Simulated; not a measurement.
A run of the program:

Contents of input.yaml:

```yaml
crystal:
  lattice:
    - [2.908394, 0.0, 0.0]
    - [0.0, 2.908394, 0.0]
    - [0.0, 0.0, 4.103427]
  atoms:
    - { symbol: Si, position: [0.5, 0.5, 0.5] }
    - { symbol: Mg, position: [0.0, 0.0, 0.0] }
kpoints:
  mp_grid: { grid: [7, 7, 5] }
scf:
  occupations: { method: fermi_dirac, width: 0.05 }
hamiltonian:
  xc: pbe
  pseudopotentials: { kind: all_electron, lapw: { basis_error: 0.002 } }
output:
  forces: true
  stress: true
elastic:
  mode: clamped_ion
  stencil: two_point
```

Potentials or basis: all-electron LAPW, scalar-relativistic.

Command:

```sh
$ dft run input.yaml --threads 1 --pin off --max-ram 3072MiB --backend cpu --events-out ev --progress --plain --runs-dir out
```

Hardware: 1 thread of Arm Neoverse V2, on a shared host.

How long does it take, and how much memory?

Run time: 20 s on 1 thread of Arm Neoverse V2, with other jobs on the host, peak memory 0.25 GiB. Counts: scf iterations 60, plane waves 123, k points 30, bands 15.
